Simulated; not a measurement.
# GaC+ (singlet): trial inputs and their diagnosis at distance C1–Ga2 = 2.199 Å

2 inputs are run for GaC+ (singlet) as typed; the log has to tell whether the result can be used and what must change.

Program: an electronic-structure code, Gaussian basis. Level of theory: the settings change from run to run. These are calculated values, not measurements.

35 further runs of the same task are left out: 9 for a known fault of the program, 19 that didn't finish, 7 set aside as unsound or not needed. Runs told in other sessions of the task aren't counted.

## Step 1: The system

The geometry derives from a PBE0/def2-TZVP stationary point (not a proven minimum). One bond is set to the value named and the two fragments are kept rigid. No spin-orbit coupling is included. The filled d shell of Ga may be among the frozen orbitals whatever the setting's name suggests.

2 atoms, charge 1, spin multiplicity 1.

Atoms are counted from 1 here; the program's logs count them from 0.

Bond lengths: C1–Ga2 2.199 Å.

## Step 2: Attempt 1

Contents of in.yaml:

```yaml
crystal:
  periodic: [false, false, false]
  atoms:
    - {symbol: C, position_ang: [0.000000, 0.000000, 0.000000]}
    - {symbol: Ga, position_ang: [0.000000, 0.000000, 2.199000]}
basis:
  gaussian: {orbitals: def2-TZVP, fitting: {mean_field: def2-universal-jkfit}}
total_charge: 1
correlation: {active_space: {window: {electrons: 2, orbitals: 2}, places: [1, 2]}}
```

Command:

```bash
dft run in.yaml --threads 1 --pin off --events-out ev --progress --plain --max-ram 2393MiB
```

The program printed:

```text
Error: invalid value for `correlation.active_space`: name one of window, places and ras
```

Run time: 0.03 s. Hardware: 1 thread of Arm Neoverse V2, shared host.

What is wrong: The run was refused. The active space is defined twice. To mend it, keep one definition.

## Step 3: Attempt 2

Contents of in.yaml:

```yaml
crystal:
  periodic: [false, false, false]
  atoms:
    - {symbol: C, position_ang: [0.000000, 0.000000, 0.000000]}
    - {symbol: Ga, position_ang: [0.000000, 0.000000, 2.199000]}
basis:
  gaussian: {orbitals: cc-pVDZ}
total_charge: 1
correlation: {active_space: {window: {electrons: 0, orbitals: 1}}}
```

The command is unchanged.

The program printed (excerpt; [...] marks lines left out):

```text
Functional definition: HF
  name "HF"
  cite "Fock, Z. Phys. 61, 126 (1930) doi:10.1007/BF01340294"
  parent pbe
[...]
457 factors; integrals over basis functions are off by at most 4.6e-4 eV
[...]
mean field -53350.12661464 eV, -1960.5809910734 hartree, gradient 2.5e-6 eV, S^2 0.000000; 11 other end points of the search recorded, 0 dependent functions left out
reference -53350.12661464 eV, -1960.5809910734 hartree; 18, 18 occupied and 23, 23 virtual orbitals, 457 factors
state -53350.12661464 eV, -1960.5809910734 hartree
WARN: a failure stopped the search among other active orbitals (see `irrep_search_failure`), so a lower minimum may lie there
Total energy: -53350.12661464 eV, -1960.5809910734 hartree
```

Wall time 2 s (1 thread of Arm Neoverse V2, shared host).

The program accepted this input and the run converged. From the report: 1 determinant; active occupations 0.00. With so small a space the active step adds no correlation: the energy is the mean field's. The report marks this result as in doubt.

## Step 4: Summary

```csv
attempt,level,ended,cause,time
1,"CASSCF(2,2)/def2-TZVP",refused,the active space is defined twice,0.03 s
2,"CASSCF(0,1)/cc-pVDZ",converged,,2 s
```

1 refused, 1 converged.
